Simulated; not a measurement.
# ThTe: pressure against volume

How stiff is ThTe, and at what volume does the pressure vanish? The cell is scaled evenly, atoms carried along, and solved with LAPW, PAW and all-electron datasets made for the crystal.

Method: DFT PBE, scalar-relativistic.

## Step 1: The starting structure

The structure is cubic, space group Pm-3m (No. 221). Conventional cell: a = 3.827 Å, b = 3.827 Å, c = 3.827 Å, α = 90.00°, β = 90.00°, γ = 90.00°. Th (site symmetry m-3m) has 8 Te at 3.31 Å as nearest neighbours. Te (site symmetry m-3m) is surrounded by 8 Th at 3.31 Å.

Coordinates:

```
Th Te
1.0
     3.82700    0.00000    0.00000
     0.00000    3.82700    0.00000
     0.00000    0.00000    3.82700
Th Te
1 1
Direct
  0.00000 0.00000 0.00000
  0.50000 0.50000 0.50000
```

The cell is a deposited one (Crystallography Open Database entry 9008792); the temperature and pressure of the measurement aren't taken into account, and nothing was relaxed.

Atoms are numbered in the order of the input: Th1, Te2.

## Step 2: Volume × 0.9405, LAPW

input.yaml reads:

```yaml
crystal:
  lattice:
    - [3.7495406146, 0.0, 0.0]
    - [0.0, 3.7495406146, 0.0]
    - [0.0, 0.0, 3.7495406146]
  atoms:
    - { symbol: Th, position: [0.0, 0.0, 0.0] }
    - { symbol: Te, position: [0.5, 0.5, 0.5] }
kpoints:
  mp_grid: { grid: [11, 11, 11] }
scf:
  occupations: { method: fermi_dirac, width: 0.05 }
hamiltonian:
  xc: pbe
  pseudopotentials: { kind: all_electron, lapw: { basis_error: 0.00025 } }
output:
  forces: true
  stress: true
  eigenvalues: true
```

Log, shortened:

```text
LAPW: plane waves up to 7.091 Å⁻¹, error target 2.5e-4 eV per atom; small_component_spin mean_spin; Te in spheres of 1.634 Å, 24 of its electrons in bands, Dirac shells []; Th in spheres of 1.613 Å, 30 of its electrons in bands, Dirac shells []
[...]
Pseudopotentials: kind: all_electron
Pseudopotential: Th, LAPW, valence charge 30, Koelling and Harmon's equation, gaussian nucleus
Pseudopotential: Te, LAPW, valence charge 24, Koelling and Harmon's equation, gaussian nucleus
Functional definition: PBE
[...]
Crystal: 2 atoms, lattice volume = 52.715 Å³
Basis set: ecut = 191.57033107220946 eV, 305 PW (Γ), exchange–correlation at level 2
Bands: 33, of which v1, the nominal top of the filled ones, is band 27 counted from 1 (26 counted from 0)
Symmetry: 48 space group operations
Space group: Pm-3m (ITA 221), of the structure as read, at distance tolerance 3.7e-5 Å
k-points: 56 of 1331
[...]
SCF iter   1: F=—  HF=-904189.326095 eV  |F-HF|=—  |Δ(HF+E_count)|=         —  Δρ=1.16e-2  dr2=1.24e-1  ethr=2.29e-4  ⟨swp⟩=2.7  Hψ=12336  notcnv=0
[...]
the basis was enlarged: its passes take 1.1 MiB over the memory plan, 1 of 1 planned eigensolver slots
[...]
SCF iter  10: F=-904189.236119 eV  HF=-904189.236119 eV  |F-HF|=4.27e-8  |Δ(HF+E_count)|=   3.14e-9  Δρ=5.82e-6  dr2=5.00e-8  ethr=3.99e-10  ⟨swp⟩=2.0  Hψ=5629  notcnv=0
[...]
SCF converged after 10 iterations
Free energy (F): -904189.236119 eV
[...]
E sigma→0 (E₀):  -904189.230852 eV
Entropy (-TS):   -0.010534 eV (-5.267 meV/atom)
Fermi energy:    21.501356 eV
[...]
--- Forces (eV/Å), atoms counted from 1 ---
  atom   1  Th    -0.00000000     0.00000000     0.00000000
  atom   2  Te    -0.00000000    -0.00000000     0.00000000
[...]
--- Stress (GPa, compression-positive) ---
        8.281003       0.000000       0.000000
        0.000000       8.281003       0.000000
        0.000000       0.000000       8.281003
  P = ⅓ Tr σ = 8.2810 GPa (82.810 kbar)
--- Band table (eV; the first three rows and the last of 56) ---
[...]
```

It took 17 s on 1 thread, shared host.

Result: pressure 8.28 GPa; no gap.

## Step 3: Volume × 0.9405, PAW

input.yaml: that of step 2 with these lines changed.

```diff
@@ -14,3 +14,3 @@
   xc: pbe
-  pseudopotentials: { kind: all_electron, lapw: { basis_error: 0.00025 } }
+  pseudopotentials: { kind: paw }
 output:
@@ -19 +19,2 @@
   eigenvalues: true
+  efg: { contact_densities: true }
```

Log, shortened:

```text
Te, Th: output.efg is read without spin–orbit coupling, which moves field gradients at and beside such atoms by some per cent and up to a factor of two; PAW files take it under magnetization.noncollinear and magnetization.spin_orbit
[...]
Pseudopotentials: kind: paw
Pseudopotential: Th, paw, valence charge 12, recommended cutoff 420 eV (normal)
Pseudopotential: Te, paw, valence charge 16, recommended cutoff 420 eV (normal)
[... 1 set-up line as earlier in the session ...]
[...]
Crystal: 2 atoms, lattice volume = 52.715 Å³
Basis set: ecut = 420 eV, 1021 PW (Γ), exchange–correlation on 54×54×54 points (8 copies of the dense FFT grid, shifted against one another)
Bands: 18, of which v1, the nominal top of the filled ones, is band 14 counted from 1 (13 counted from 0)
[... 2 set-up lines as earlier in the session ...]
k-points: 56 of 1331
[...]
  atom   1  Th     0.00000000    -0.00000000    -0.00000000
  atom   2  Te    -0.00000000     0.00000000     0.00000000
[...]
--- Stress (GPa, compression-positive) ---
        8.218713      -0.000000       0.000000
       -0.000000       8.218713       0.000000
        0.000000       0.000000       8.218713
  P = ⅓ Tr σ = 8.2187 GPa (82.187 kbar)
--- PAW observables at the nuclei: V_zz in 10²¹ V/m², potentials from the cell's mean, atoms counted from 1 ---
  atom   1  Th V_zz =    -0.000000   η = 0.0000   by run symmetry: forbidden
            electrostatic potential = -20422.267067 V   contact ρ = 31074717.015669 e/Å³
  atom   2  Te V_zz =    -0.000000   η = 0.0000   by run symmetry: forbidden
            electrostatic potential = -8657.544006 V   contact ρ = 1468700.500668 e/Å³
--- Band table (eV; the first three rows and the last of 56) ---
  k-point 0: bands = ["-23.1110", "-20.7765", "-20.7765", "-20.7765", "-20.7721", "-20.7721", "-0.7942", "-0.7942", "-0.7942", "3.3789", "14.5143", "14.5143", "14.8440", "14.8440", "14.8440", "18.2590", "18.2590", "18.2590"]
[...]
```

Run time: 5 s. Hardware: 1 thread, shared host.

In short: pressure 8.22 GPa; no gap.

## Step 4: Volume × 0.9405, crystal datasets

input.yaml: that of step 3 with these lines changed.

```diff
@@ -14,3 +14,3 @@
   xc: pbe
-  pseudopotentials: { kind: paw }
+  pseudopotentials: { kind: all_electron, datasets: crystal }
 output:
```

Log, shortened:

```text
[...]
band count auto-derived: 27 (N_el = 28.0; filled up to band 14; 18 by the electrons, moments and atoms)
Te, Th: output.efg is read without spin–orbit coupling, which moves field gradients at and beside such atoms by some per cent and up to a factor of two; PAW files take it under magnetization.noncollinear and magnetization.spin_orbit
[...]
[... 1 set-up line as earlier in the session ...]
Pseudopotential: Th, paw, valence charge 12, recommended cutoff 280 eV (normal), Koelling and Harmon's equation, gaussian nucleus
Pseudopotential: Te, paw, valence charge 16, recommended cutoff 280 eV (normal), Koelling and Harmon's equation, gaussian nucleus
[... 1 set-up line as earlier in the session ...]
[...]
Crystal: 2 atoms, lattice volume = 52.715 Å³
Basis set: ecut = 280 eV, 587 PW (Γ), exchange–correlation on 48×48×48 points (8 copies of the dense FFT grid, shifted against one another)
[...]
Fermi energy:    21.501237 eV
[...]
  The terms above E_closure are by the made datasets' own strengths, without shells solved beside the bands.
--- Forces (eV/Å), atoms counted from 1 ---
  atom   1  Th    -0.00000000     0.00000000     0.00000000
  atom   2  Te     0.00000000    -0.00000000    -0.00000000
[...]
--- Stress (GPa, compression-positive) ---
        8.279666       0.000000       0.000000
        0.000000       8.279666       0.000000
        0.000000       0.000000       8.279666
  P = ⅓ Tr σ = 8.2797 GPa (82.797 kbar)
--- PAW observables at the nuclei: V_zz in 10²¹ V/m², potentials from the cell's mean, atoms counted from 1 ---
  atom   1  Th V_zz =    +0.000000   η = 0.0000   by run symmetry: forbidden
            electrostatic potential = -20422.451696 V   contact ρ = 31047178.956235 e/Å³
  atom   2  Te V_zz =    +0.000000   η = 0.0000   by run symmetry: forbidden
            electrostatic potential = -8657.491948 V   contact ρ = 1468541.631098 e/Å³
--- Band table (eV; the first three rows and the last of 56) ---
[... band rows left out ...]
[...]
```

Run time: 12 s. Hardware: 1 thread, shared host.

Result: pressure 8.28 GPa; no gap.

## Step 5: Volume × 0.97, LAPW

input.yaml reads:

```yaml
crystal:
  lattice:
    - [3.7883407912, 0.0, 0.0]
    - [0.0, 3.7883407912, 0.0]
    - [0.0, 0.0, 3.7883407912]
  atoms:
    - { symbol: Th, position: [0.0, 0.0, 0.0] }
    - { symbol: Te, position: [0.5, 0.5, 0.5] }
kpoints:
  mp_grid: { grid: [11, 11, 11] }
scf:
  occupations: { method: fermi_dirac, width: 0.05 }
hamiltonian:
  xc: pbe
  pseudopotentials: { kind: all_electron, lapw: { basis_error: 0.00025 } }
output:
  forces: true
  stress: true
  eigenvalues: true
```

Log, shortened:

```text
LAPW: plane waves up to 6.995 Å⁻¹, error target 2.5e-4 eV per atom; small_component_spin mean_spin; Te in spheres of 1.650 Å, 24 of its electrons in bands, Dirac shells []; Th in spheres of 1.631 Å, 30 of its electrons in bands, Dirac shells []
[...]
[... 4 set-up lines as earlier in the session ...]
[...]
Crystal: 2 atoms, lattice volume = 54.368 Å³
Basis set: ecut = 186.41566763529153 eV, 305 PW (Γ), exchange–correlation at level 2
Bands: 33, of which v1, the nominal top of the filled ones, is band 27 counted from 1 (26 counted from 0)
[... 1 set-up line as earlier in the session ...]
Space group: Pm-3m (ITA 221), of the structure as read, at distance tolerance 3.8e-5 Å
k-points: 56 of 1331
[...]
SCF iter   1: F=—  HF=-904189.376730 eV  |F-HF|=—  |Δ(HF+E_count)|=         —  Δρ=1.07e-2  dr2=1.01e-1  ethr=1.87e-4  ⟨swp⟩=2.9  Hψ=12381  notcnv=0
[...]
the basis was enlarged: its passes take 968.2 KiB over the memory plan, 1 of 1 planned eigensolver slots
[...]
SCF iter  10: F=-904189.303463 eV  HF=-904189.303463 eV  |F-HF|=5.24e-8  |Δ(HF+E_count)|=   5.66e-8  Δρ=5.81e-6  dr2=4.65e-8  ethr=2.45e-10  ⟨swp⟩=2.9  Hψ=5703  notcnv=0
[...]
SCF converged after 10 iterations
Free energy (F): -904189.303463 eV
[...]
E sigma→0 (E₀):  -904189.298156 eV
Entropy (-TS):   -0.010613 eV (-5.306 meV/atom)
Fermi energy:    20.778453 eV
[...]
--- Forces (eV/Å), atoms counted from 1 ---
  atom   1  Th    -0.00000000     0.00000000     0.00000000
  atom   2  Te    -0.00000000    -0.00000000     0.00000000
[...]
--- Stress (GPa, compression-positive) ---
        4.859567       0.000000       0.000000
        0.000000       4.859567       0.000000
        0.000000       0.000000       4.859567
  P = ⅓ Tr σ = 4.8596 GPa (48.596 kbar)
--- Band table (eV; the first three rows and the last of 56) ---
[...]
```

It took 17 s on 1 thread, shared host.

This run gives: pressure 4.86 GPa; no gap.

## Step 6: Volume × 0.97, PAW

input.yaml: that of step 5 with these lines changed.

```diff
@@ -14,3 +14,3 @@
   xc: pbe
-  pseudopotentials: { kind: all_electron, lapw: { basis_error: 0.00025 } }
+  pseudopotentials: { kind: paw }
 output:
@@ -19 +19,2 @@
   eigenvalues: true
+  efg: { contact_densities: true }
```

Log, shortened:

```text
Te, Th: output.efg is read without spin–orbit coupling, which moves field gradients at and beside such atoms by some per cent and up to a factor of two; PAW files take it under magnetization.noncollinear and magnetization.spin_orbit
[...]
[... 4 set-up lines as earlier in the session ...]
[...]
Crystal: 2 atoms, lattice volume = 54.368 Å³
Basis set: ecut = 420 eV, 1045 PW (Γ), exchange–correlation on 54×54×54 points (8 copies of the dense FFT grid, shifted against one another)
Bands: 18, of which v1, the nominal top of the filled ones, is band 14 counted from 1 (13 counted from 0)
[... 2 set-up lines as earlier in the session ...]
k-points: 56 of 1331
[...]
  atom   1  Th    -0.00000000    -0.00000000     0.00000000
  atom   2  Te     0.00000000     0.00000000    -0.00000000
[...]
--- Stress (GPa, compression-positive) ---
        4.801224       0.000000       0.000000
       -0.000000       4.801224       0.000000
        0.000000       0.000000       4.801224
  P = ⅓ Tr σ = 4.8012 GPa (48.012 kbar)
--- PAW observables at the nuclei: V_zz in 10²¹ V/m², potentials from the cell's mean, atoms counted from 1 ---
  atom   1  Th V_zz =    -0.000000   η = 0.0000   by run symmetry: forbidden
            electrostatic potential = -20421.393867 V   contact ρ = 31074715.715527 e/Å³
  atom   2  Te V_zz =    -0.000000   η = 0.0000   by run symmetry: forbidden
            electrostatic potential = -8656.831080 V   contact ρ = 1468701.816404 e/Å³
--- Band table (eV; the first three rows and the last of 56) ---
  k-point 0: bands = ["-23.7713", "-21.3197", "-21.3197", "-21.3197", "-21.3155", "-21.3155", "-1.4458", "-1.4458", "-1.4458", "2.9538", "14.0466", "14.0466", "14.2555", "14.2555", "14.2555", "17.6360", "17.6360", "17.6360"]
[...]
```

Wall time 5 s (1 thread, shared host).

Read from it: pressure 4.80 GPa; no gap.

(Part 1 of 2 ends here.)
